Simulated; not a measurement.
# Al: Au on a Al site

What does Au on a Al site do to the electrons of Al (Fm-3m host)? The defect is relaxed in a supercell and its densities are compared with the perfect crystal's.

Program: an electronic-structure code. Level of theory: DFT PBE, scalar-relativistic, plane waves, PAW. These are calculated values, not measurements.

### 1 The system as given

Symmetry: Fm-3m, No. 225, cubic system. The conventional cell has a = 4.050 Å, b = 4.050 Å, c = 4.050 Å, α = 90.00°, β = 90.00°, γ = 90.00°. Al (site symmetry m-3m) is surrounded by 12 Al at 2.86 Å.

Coordinates:

```xyz
64
Lattice="0.0000 8.0992 8.0992 8.0992 0.0000 8.0992 8.0992 8.0992 0.0000" Properties=species:S:1:pos:R:3 pbc="T T T"
Al    0.0000    0.0000    0.0000
Al    2.0248    2.0248    0.0000
Al    4.0496    4.0496    0.0000
Al    6.0744    6.0744    0.0000
Al    2.0248    0.0000    2.0248
Al    4.0496    2.0248    2.0248
Al    6.0744    4.0496    2.0248
Al    8.0992    6.0744    2.0248
Al    4.0496    0.0000    4.0496
Al    6.0744    2.0248    4.0496
Al    8.0992    4.0496    4.0496
Al   10.1240    6.0744    4.0496
Al    6.0744    0.0000    6.0744
Al    8.0992    2.0248    6.0744
Al   10.1240    4.0496    6.0744
Al   12.1488    6.0744    6.0744
Al    0.0000    2.0248    2.0248
Al    2.0248    4.0496    2.0248
Al    4.0496    6.0744    2.0248
Al    6.0744    8.0992    2.0248
Al    2.0248    2.0248    4.0496
Al    4.0496    4.0496    4.0496
Al    6.0744    6.0744    4.0496
Al    8.0992    8.0992    4.0496
Al    4.0496    2.0248    6.0744
Al    6.0744    4.0496    6.0744
Al    8.0992    6.0744    6.0744
Al   10.1240    8.0992    6.0744
Al    6.0744    2.0248    8.0992
Al    8.0992    4.0496    8.0992
Al   10.1240    6.0744    8.0992
Al   12.1488    8.0992    8.0992
Al    0.0000    4.0496    4.0496
Al    2.0248    6.0744    4.0496
Al    4.0496    8.0992    4.0496
Al    6.0744   10.1240    4.0496
Al    2.0248    4.0496    6.0744
Al    4.0496    6.0744    6.0744
Al    6.0744    8.0992    6.0744
Al    8.0992   10.1240    6.0744
Al    4.0496    4.0496    8.0992
Al    6.0744    6.0744    8.0992
Al    8.0992    8.0992    8.0992
Al   10.1240   10.1240    8.0992
Al    6.0744    4.0496   10.1240
Al    8.0992    6.0744   10.1240
Al   10.1240    8.0992   10.1240
Al   12.1488   10.1240   10.1240
Al    0.0000    6.0744    6.0744
Al    2.0248    8.0992    6.0744
Al    4.0496   10.1240    6.0744
Al    6.0744   12.1488    6.0744
Al    2.0248    6.0744    8.0992
Al    4.0496    8.0992    8.0992
Al    6.0744   10.1240    8.0992
Al    8.0992   12.1488    8.0992
Al    4.0496    6.0744   10.1240
Al    6.0744    8.0992   10.1240
Al    8.0992   10.1240   10.1240
Al   10.1240   12.1488   10.1240
Al    6.0744    6.0744   12.1488
Al    8.0992    8.0992   12.1488
Al   10.1240   10.1240   12.1488
Al   12.1488   12.1488   12.1488
```

The runs take a perfect supercell of 64 atoms; the defect goes to fractional position (0.000, 0.000, 0.000).

### 2 The perfect supercell

The input, input.yaml:

```yaml
crystal:
  lattice:
    - [0.0, 8.09922, 8.09922]
    - [8.09922, 0.0, 8.09922]
    - [8.09922, 8.09922, 0.0]
  atoms:
    - { symbol: Al, position: [0.0, 0.0, 0.0] }
    - { symbol: Al, position: [0.0, 0.0, 0.25] }
    - { symbol: Al, position: [0.0, 0.0, 0.5] }
    - { symbol: Al, position: [0.0, 0.0, 0.75] }
    - { symbol: Al, position: [0.0, 0.25, 0.0] }
    - { symbol: Al, position: [0.0, 0.25, 0.25] }
    - { symbol: Al, position: [0.0, 0.25, 0.5] }
    - { symbol: Al, position: [0.0, 0.25, 0.75] }
    - { symbol: Al, position: [0.0, 0.5, 0.0] }
    - { symbol: Al, position: [0.0, 0.5, 0.25] }
    - { symbol: Al, position: [0.0, 0.5, 0.5] }
    - { symbol: Al, position: [0.0, 0.5, 0.75] }
    - { symbol: Al, position: [0.0, 0.75, 0.0] }
    - { symbol: Al, position: [0.0, 0.75, 0.25] }
    - { symbol: Al, position: [0.0, 0.75, 0.5] }
    - { symbol: Al, position: [0.0, 0.75, 0.75] }
    - { symbol: Al, position: [0.25, 0.0, 0.0] }
    - { symbol: Al, position: [0.25, 0.0, 0.25] }
    - { symbol: Al, position: [0.25, 0.0, 0.5] }
    - { symbol: Al, position: [0.25, 0.0, 0.75] }
    - { symbol: Al, position: [0.25, 0.25, 0.0] }
    - { symbol: Al, position: [0.25, 0.25, 0.25] }
    - { symbol: Al, position: [0.25, 0.25, 0.5] }
    - { symbol: Al, position: [0.25, 0.25, 0.75] }
    - { symbol: Al, position: [0.25, 0.5, 0.0] }
    - { symbol: Al, position: [0.25, 0.5, 0.25] }
    - { symbol: Al, position: [0.25, 0.5, 0.5] }
    - { symbol: Al, position: [0.25, 0.5, 0.75] }
    - { symbol: Al, position: [0.25, 0.75, 0.0] }
    - { symbol: Al, position: [0.25, 0.75, 0.25] }
    - { symbol: Al, position: [0.25, 0.75, 0.5] }
    - { symbol: Al, position: [0.25, 0.75, 0.75] }
    - { symbol: Al, position: [0.5, 0.0, 0.0] }
    - { symbol: Al, position: [0.5, 0.0, 0.25] }
    - { symbol: Al, position: [0.5, 0.0, 0.5] }
    - { symbol: Al, position: [0.5, 0.0, 0.75] }
    - { symbol: Al, position: [0.5, 0.25, 0.0] }
    - { symbol: Al, position: [0.5, 0.25, 0.25] }
    - { symbol: Al, position: [0.5, 0.25, 0.5] }
    - { symbol: Al, position: [0.5, 0.25, 0.75] }
    - { symbol: Al, position: [0.5, 0.5, 0.0] }
    - { symbol: Al, position: [0.5, 0.5, 0.25] }
    - { symbol: Al, position: [0.5, 0.5, 0.5] }
    - { symbol: Al, position: [0.5, 0.5, 0.75] }
    - { symbol: Al, position: [0.5, 0.75, 0.0] }
    - { symbol: Al, position: [0.5, 0.75, 0.25] }
    - { symbol: Al, position: [0.5, 0.75, 0.5] }
    - { symbol: Al, position: [0.5, 0.75, 0.75] }
    - { symbol: Al, position: [0.75, 0.0, 0.0] }
    - { symbol: Al, position: [0.75, 0.0, 0.25] }
    - { symbol: Al, position: [0.75, 0.0, 0.5] }
    - { symbol: Al, position: [0.75, 0.0, 0.75] }
    - { symbol: Al, position: [0.75, 0.25, 0.0] }
    - { symbol: Al, position: [0.75, 0.25, 0.25] }
    - { symbol: Al, position: [0.75, 0.25, 0.5] }
    - { symbol: Al, position: [0.75, 0.25, 0.75] }
    - { symbol: Al, position: [0.75, 0.5, 0.0] }
    - { symbol: Al, position: [0.75, 0.5, 0.25] }
    - { symbol: Al, position: [0.75, 0.5, 0.5] }
    - { symbol: Al, position: [0.75, 0.5, 0.75] }
    - { symbol: Al, position: [0.75, 0.75, 0.0] }
    - { symbol: Al, position: [0.75, 0.75, 0.25] }
    - { symbol: Al, position: [0.75, 0.75, 0.5] }
    - { symbol: Al, position: [0.75, 0.75, 0.75] }
basis:
  ecutwfc: 420
  fft_grid_basis: typed
kpoints:
  mp_grid: { grid: [1, 1, 1] }
hamiltonian:
  xc: pbe
  pseudopotentials: { kind: paw }
scf:
  occupations: { method: gaussian, width: 0.05 }
output:
  forces: true
  stress: false
  eigenvalues: true
  bader: false
  write_density: true
  volumetric_format: npy
```

Started as:

```
dft run input.yaml --threads 4 --pin off --max-ram 10240MiB --backend cpu --events-out ev --progress --plain --runs-dir out
```

The log of the run, shortened:

```text
Warning: RAYON_NUM_THREADS=4 ignored (pool sized by the plan → 4); use --threads N
[...]
Pseudopotentials: kind: paw
Pseudopotential: Al, paw, valence charge 3, recommended cutoff 420 eV (normal), Al.paw
Functional definition: PBE
[...]
Crystal: 64 atoms, lattice volume = 1062.575 Å³
Basis set: ecut = 420 eV, 20827 PW (Γ), exchange–correlation on 160×160×160 points (8 copies of the dense FFT grid, shifted against one another)
Bands: 160, of which v1, the nominal top of the filled ones, is band 96 counted from 1 (95 counted from 0)
Symmetry: 3072 space group operations
Space group: Fm-3m (ITA 225), of the structure as read, at distance tolerance 1.0e-4 Å
k-points: 1
[...]
SCF iter   6: F=-34381.401232 eV  HF=-34381.401232 eV  |F-HF|=2.18e-11  |Δ(HF+E_count)|=   1.82e-8  Δρ=1.56e-7  dr2=1.91e-10  ethr=4.16e-11  ⟨swp⟩=7.0  Hψ=736  notcnv=0
[...]
SCF converged after 6 iterations
Free energy (F): -34381.401232 eV
[...]
E sigma→0 (E₀):  -34381.156975 eV
Entropy (-TS):   -0.488515 eV (-7.633 meV/atom)
Fermi energy:    7.161814 eV
[...]
--- Forces (eV/Å), atoms counted from 1 ---
  atom   1  Al    -0.00000000     0.00000000     0.00000000
  atom   2  Al    -0.00000000    -0.00000000    -0.00000000
  atom   3  Al    -0.00000000    -0.00000000    -0.00000000
  atom   4  Al    -0.00000000    -0.00000000    -0.00000000
  atom   5  Al    -0.00000000    -0.00000000    -0.00000000
  atom   6  Al    -0.00000000     0.00000000    -0.00000000
  atom   7  Al    -0.00000000    -0.00000000    -0.00000000
  atom   8  Al    -0.00000000    -0.00000000    -0.00000000
[...]
--- Band table (eV) ---
[...]
```

Run time: 3.1 s. Hardware: 4 threads of Intel Xeon Platinum 8488C (Sapphire Rapids), shared host; peak memory 0.99 GiB.

### 3 Relaxing the defect cell

Atoms within 3.2 Å of the site are nudged at random by about 0.03 Å, and the nearest get small starting moments, so that symmetry and spin can break.

input.yaml, as its differences from that of step 2:

```diff
@@ -6,10 +6,10 @@
   atoms:
-    - { symbol: Al, position: [0.0, 0.0, 0.0] }
-    - { symbol: Al, position: [0.0, 0.0, 0.25] }
+    - { symbol: Au, position: [0.0031212769, -0.0031481502, -0.0034241494], spin: 0.5 }
+    - { symbol: Al, position: [0.0067862685, -0.0065972503, 0.2504297895], spin: 0.5 }
     - { symbol: Al, position: [0.0, 0.0, 0.5] }
-    - { symbol: Al, position: [0.0, 0.0, 0.75] }
-    - { symbol: Al, position: [0.0, 0.25, 0.0] }
+    - { symbol: Al, position: [-0.0008149128, 0.0002817576, 0.7482185425], spin: 0.5 }
+    - { symbol: Al, position: [0.0008594817, 0.2466831432, -0.0022454519], spin: 0.5 }
     - { symbol: Al, position: [0.0, 0.25, 0.25] }
     - { symbol: Al, position: [0.0, 0.25, 0.5] }
-    - { symbol: Al, position: [0.0, 0.25, 0.75] }
+    - { symbol: Al, position: [0.0017632224, 0.2505754361, 0.7487669345], spin: 0.5 }
     - { symbol: Al, position: [0.0, 0.5, 0.0] }
@@ -18,10 +18,10 @@
     - { symbol: Al, position: [0.0, 0.5, 0.75] }
-    - { symbol: Al, position: [0.0, 0.75, 0.0] }
-    - { symbol: Al, position: [0.0, 0.75, 0.25] }
+    - { symbol: Al, position: [0.0002697583, 0.7497561458, 0.0011218299], spin: 0.5 }
+    - { symbol: Al, position: [0.0034754631, 0.7439923718, 0.2493468546], spin: 0.5 }
     - { symbol: Al, position: [0.0, 0.75, 0.5] }
     - { symbol: Al, position: [0.0, 0.75, 0.75] }
-    - { symbol: Al, position: [0.25, 0.0, 0.0] }
+    - { symbol: Al, position: [0.2525425391, 0.004376194, -0.0005340446], spin: 0.5 }
     - { symbol: Al, position: [0.25, 0.0, 0.25] }
     - { symbol: Al, position: [0.25, 0.0, 0.5] }
-    - { symbol: Al, position: [0.25, 0.0, 0.75] }
+    - { symbol: Al, position: [0.2501053108, 0.0021466328, 0.7476436963], spin: 0.5 }
     - { symbol: Al, position: [0.25, 0.25, 0.0] }
@@ -34,3 +34,3 @@
     - { symbol: Al, position: [0.25, 0.5, 0.75] }
-    - { symbol: Al, position: [0.25, 0.75, 0.0] }
+    - { symbol: Al, position: [0.2501939865, 0.7522516517, -0.0047353118], spin: 0.5 }
     - { symbol: Al, position: [0.25, 0.75, 0.25] }
@@ -54,7 +54,7 @@
     - { symbol: Al, position: [0.5, 0.75, 0.75] }
-    - { symbol: Al, position: [0.75, 0.0, 0.0] }
-    - { symbol: Al, position: [0.75, 0.0, 0.25] }
+    - { symbol: Al, position: [0.7518405569, -0.0002932502, 0.002754748], spin: 0.5 }
+    - { symbol: Al, position: [0.7502190764, -0.0020025273, 0.2528097447], spin: 0.5 }
     - { symbol: Al, position: [0.75, 0.0, 0.5] }
     - { symbol: Al, position: [0.75, 0.0, 0.75] }
-    - { symbol: Al, position: [0.75, 0.25, 0.0] }
+    - { symbol: Al, position: [0.752167455, 0.2513583207, -0.0011747155], spin: 0.5 }
     - { symbol: Al, position: [0.75, 0.25, 0.25] }
@@ -70,2 +70,4 @@
     - { symbol: Al, position: [0.75, 0.75, 0.75] }
+magnetization:
+  spin_polarized: true
 basis:
@@ -83,5 +85,10 @@
   stress: false
-  eigenvalues: true
+  eigenvalues: false
   bader: false
-  write_density: true
+  write_density: false
   volumetric_format: npy
+  populations: true
+relax:
+  adjacent_minimum: "off"
+  max_steps: 30
+  f_tol: 0.05
```

Started as:

```
dft run input.yaml --threads 4 --pin off --max-ram 10240MiB --backend cpu --events-out ev --progress --plain --runs-dir out
```

The log of the run:

```text
settings of this run that can trade accuracy for cost: output.eigenvalues: false. Do not mix this run's numbers with those of runs without the same settings; the input reference describes each key
Warning: RAYON_NUM_THREADS=4 ignored (pool sized by the plan → 4); use --threads N
Engine: dft, x86_64-unknown-linux-gnu
Pseudopotentials: kind: paw
Pseudopotential: Au, paw, valence charge 19, recommended cutoff 420 eV (normal), Au.paw
Pseudopotential: Al, paw, valence charge 3, recommended cutoff 420 eV (normal), Al.paw
Functional definition: PBE
  parameter kappa = 0.804
  parameter beta = 0.06672455060314922
  exchange = pbe_x(kappa = kappa, mu = beta*pi^2/3)
  correlation = pbe_c(beta = beta)
Crystal: 64 atoms, lattice volume = 1062.575 Å³
Basis set: ecut = 420 eV, 20827 PW (Γ), exchange–correlation on 160×160×160 points (8 copies of the dense FFT grid, shifted against one another)
Bands: 172, of which v1, the nominal top of the filled ones, is band 104 counted from 1 (103 counted from 0)
Symmetry: 1 space group operations
Space group: P1 (ITA 1), of the structure as read, at distance tolerance 1.0e-4 Å
Magnetic group: BNS 1.1 (UNI 1), of the structure as read, at distance tolerance 1.0e-4 Å
k-points: 1
Non-local potential: Au, projectors of the file, l = 0: 3, l = 1: 2, l = 2: 2, l = 3: 1
Non-local potential: Al, projectors of the file, l = 0: 2, l = 1: 2, l = 2: 1
PAW form: soft (Blöchl's): semilocal exchange-correlation on the pseudo side does not see the compensation charge
PAW one-centre angular grid: Au, 590 points (default); XC on 64 Gauss nodes
PAW one-centre angular grid: Al, 110 points (default); XC on 64 Gauss nodes
Initial density: superposition of atomic densities (chi_scale 0.1, normalization cell, long waves kept (reshape's long-wave potential 0.47 eV rms))
Starting moments: Σ|m| = 6.5 μB on 13 of 64 sites
Initial wavefunctions: pseudopotential atomic-orbital guess
Functional: x = pbe(κ = 0.804, μ = 0.2195149727645171), c = pbe(β = 0.06672455060314922)
SCF iter   1: F=—  HF=-47075.645803 eV  |F-HF|=—  |Δ(HF+E_count)|=         —  Δρ=7.39e-2 (↑7.39e-2 ↓6.62e-2)  dr2=1.01e3  dr2_m=2.72e-1  M=2.005 μB ∫|m|=2.364 μB  β_m=0.30  ethr=3.10e-3  ⟨swp⟩=5.0  Hψ=1390  notcnv=0  defer=62
preconditioner: auto → Kerker (q_TF=auto, 2.079 Å⁻¹)  [metal: Δε(μ)=0.031 eV  Ē_g=6.662 eV  σ=0.050 eV  W_gap=0.33  n_scr=168 (ndim 8)  ℏωp=16.1 eV  f_vac=0.000  D(μ)=46.42/eV (n_scr^D=410)]
spin=Collinear: Kerker preconditioning applied to the charge; magnetization (m = ρ↑ − ρ↓) channel mixes plain (no charge-response kernel on spin).
SCF iter   2: F=—  HF=-47002.302390 eV  |F-HF|=—  |Δ(HF+E_count)|=    7.33e1  Δρ=1.61e-2 (↑1.61e-2 ↓1.55e-2)  dr2=5.81e1  dr2_m=1.81e-1  M=0.695 μB ∫|m|=1.538 μB  β_m=0.30  ethr=3.10e-3  ⟨swp⟩=3.0  Hψ=1212  notcnv=0  defer=116
preconditioner: auto → Resta (q_TF=auto, 2.079 Å⁻¹)  ε∞=6.8  [insulator: Δε(μ)=0.051 eV  Ē_g=6.668 eV  σ=0.050 eV  W_gap=0.53  n_scr=168 (ndim 8)  ℏωp=16.1 eV  f_vac=0.000  D(μ)=30.09/eV (n_scr^D=180)  ε∞_Penn≈6.8]
spin=Collinear: Resta preconditioning applied to the charge; magnetization (m = ρ↑ − ρ↓) channel mixes plain (no charge-response kernel on spin).
SCF iter   3: F=—  HF=-46996.980141 eV  |F-HF|=—  |Δ(HF+E_count)|=    5.32e0  Δρ=1.01e-2 (↑1.01e-2 ↓9.93e-3)  dr2=1.29e1  dr2_m=9.69e-2  M=0.456 μB ∫|m|=1.305 μB  β_m=0.30  ethr=3.10e-3  ⟨swp⟩=3.0  Hψ=642  notcnv=0  defer=116
SCF iter   4: F=—  HF=-46995.211598 eV  |F-HF|=—  |Δ(HF+E_count)|=    1.77e0  Δρ=5.45e-3 (↑4.99e-3 ↓5.45e-3)  dr2=1.69e0  dr2_m=3.67e-2  M=2.746 μB ∫|m|=2.797 μB  β_m=0.30  ethr=3.10e-3  ⟨swp⟩=3.0  Hψ=464  notcnv=0  defer=116
SCF iter   5: F=—  HF=-46994.903229 eV  |F-HF|=—  |Δ(HF+E_count)|=   3.08e-1  Δρ=2.91e-3 (↑2.91e-3 ↓2.85e-3)  dr2=4.88e-1  dr2_m=2.54e-2  M=3.415 μB ∫|m|=3.442 μB  β_m=0.30  ethr=8.12e-4  ⟨swp⟩=2.0  Hψ=507  notcnv=0  defer=116
[... 157 lines left out ...]
    - { symbol: Al, position: [0.5005191957289397, 0.4998651637095695, 0.2501076455815836] }
    - { symbol: Al, position: [0.5004368526048927, 0.49951378135476865, 0.4997689081568223] }
    - { symbol: Al, position: [0.5000132923907828, 0.5000606877983172, 0.7498238726629398] }
    - { symbol: Al, position: [0.5042217918868451, 0.7457787387706655, 0.004344104788282954] }
    - { symbol: Al, position: [0.5006608391139955, 0.7494426713871245, 0.24998658036152166] }
    - { symbol: Al, position: [0.5001974470911907, 0.7495931904782656, 0.5000547543074343] }
    - { symbol: Al, position: [0.5046566018719029, 0.7456798204311476, 0.7457870881146075] }
    - { symbol: Al, position: [0.7313152269580132, -0.00011220485617596809, -0.0005123882481254394] }
    - { symbol: Al, position: [0.7316309253413192, -5.874107590220223e-5, 0.26842798894491404] }
    - { symbol: Al, position: [0.7459812162158215, 0.0047088216866587596, 0.5036626220426461] }
    - { symbol: Al, position: [0.7464006286640343, 0.003628817209660462, 0.7457569168521259] }
    - { symbol: Al, position: [0.7321541622517668, 0.26880741974694267, -0.0007113700671873557] }
    - { symbol: Al, position: [0.7498001354898276, 0.25048912477291796, 0.2502688830154265] }
    - { symbol: Al, position: [0.7499235704568386, 0.25039520950171995, 0.5003601407192969] }
    - { symbol: Al, position: [0.7500127119324639, 0.24983123077628588, 0.7494841706114862] }
    - { symbol: Al, position: [0.7461440945109497, 0.5038265948236376, 0.004283738802579262] }
    - { symbol: Al, position: [0.749979508997614, 0.5002970763833652, 0.25021881328288353] }
    - { symbol: Al, position: [0.7503170508529162, 0.49984373068648086, 0.4998949691975164] }
    - { symbol: Al, position: [0.746072236643284, 0.5037968927628663, 0.7456981741140168] }
    - { symbol: Al, position: [0.746626628367895, 0.7459728890262259, 0.0035617308159490157] }
    - { symbol: Al, position: [0.7505799429477619, 0.749464161918537, 0.24931679983759958] }
    - { symbol: Al, position: [0.7463393895556028, 0.746001269680602, 0.5033543370061022] }
    - { symbol: Al, position: [0.7506908012915089, 0.7500717565163119, 0.7497246753271438] }
--- Löwdin populations: 64 sites ---
  site symbol       q [e]    m [muB]
     0     Au     18.6237    -0.0000
     1     Al      2.9748     0.0000
     2     Al      2.9774     0.0000
     3     Al      2.9736     0.0000
     4     Al      2.9742     0.0000
     5     Al      2.9302     0.0000
     6     Al      2.9297    -0.0000
     7     Al      2.9737     0.0000
     8     Al      2.9781     0.0000
     9     Al      2.9298    -0.0000
    10     Al      2.9783     0.0000
    11     Al      2.9306    -0.0000
    12     Al      2.9739     0.0000
    13     Al      2.9745     0.0000
    14     Al      2.9302    -0.0000
    15     Al      2.9295    -0.0000
    16     Al      2.9738     0.0000
    17     Al      2.9306    -0.0000
    18     Al      2.9296    -0.0000
    19     Al      2.9738     0.0000
    20     Al      2.9308    -0.0000
    21     Al      3.0112    -0.0000
    22     Al      2.9305    -0.0000
    23     Al      2.9658     0.0000
    24     Al      2.9300    -0.0000
    25     Al      2.9302    -0.0000
    26     Al      2.9698    -0.0000
    27     Al      2.9699    -0.0000
    28     Al      2.9741     0.0000
    29     Al      2.9649     0.0000
    30     Al      2.9697    -0.0000
    31     Al      2.9680    -0.0000
    32     Al      2.9768     0.0000
    33     Al      2.9300    -0.0000
    34     Al      2.9772     0.0000
    35     Al      2.9309    -0.0000
    36     Al      2.9298    -0.0000
    37     Al      2.9302     0.0000
    38     Al      2.9696     0.0000
    39     Al      2.9694    -0.0000
    40     Al      2.9781     0.0000
    41     Al      2.9706     0.0000
    42     Al      3.0598    -0.0000
    43     Al      2.9698    -0.0000
    44     Al      2.9303    -0.0000
    45     Al      2.9693    -0.0000
    46     Al      2.9691    -0.0000
    47     Al      2.9302    -0.0000
    48     Al      2.9742     0.0000
    49     Al      2.9746     0.0000
    50     Al      2.9300    -0.0000
    51     Al      2.9302    -0.0000
    52     Al      2.9739    -0.0000
    53     Al      2.9643     0.0000
    54     Al      2.9701     0.0000
    55     Al      2.9676     0.0000
    56     Al      2.9300     0.0000
    57     Al      2.9700    -0.0000
    58     Al      2.9694     0.0000
    59     Al      2.9295    -0.0000
    60     Al      2.9301    -0.0000
    61     Al      2.9673     0.0000
    62     Al      2.9297    -0.0000
    63     Al      3.0115    -0.0000
  spilling = 0.014335 (of n_electrons = 208.000000)
settings of this run that can trade accuracy for cost: output.eigenvalues: false. Do not mix this run's numbers with those of runs without the same settings; the input reference describes each key
```

Wall time 41 s (4 threads of Intel Xeon Platinum 8488C (Sapphire Rapids), shared host); peak memory 1.6 GiB.

| step | energy from step 1 (eV) | largest force component (eV/Å) |
| --- | --- | --- |
| 1 | 0.000 | 0.729 |
| 2 | -1.504 | 0.218 |
| 3 | -1.589 | 0.213 |
| 4 | -1.663 | 0.043 |
| 5 | -1.663 | 0.043 |

(Part 1 of 3 ends here.)
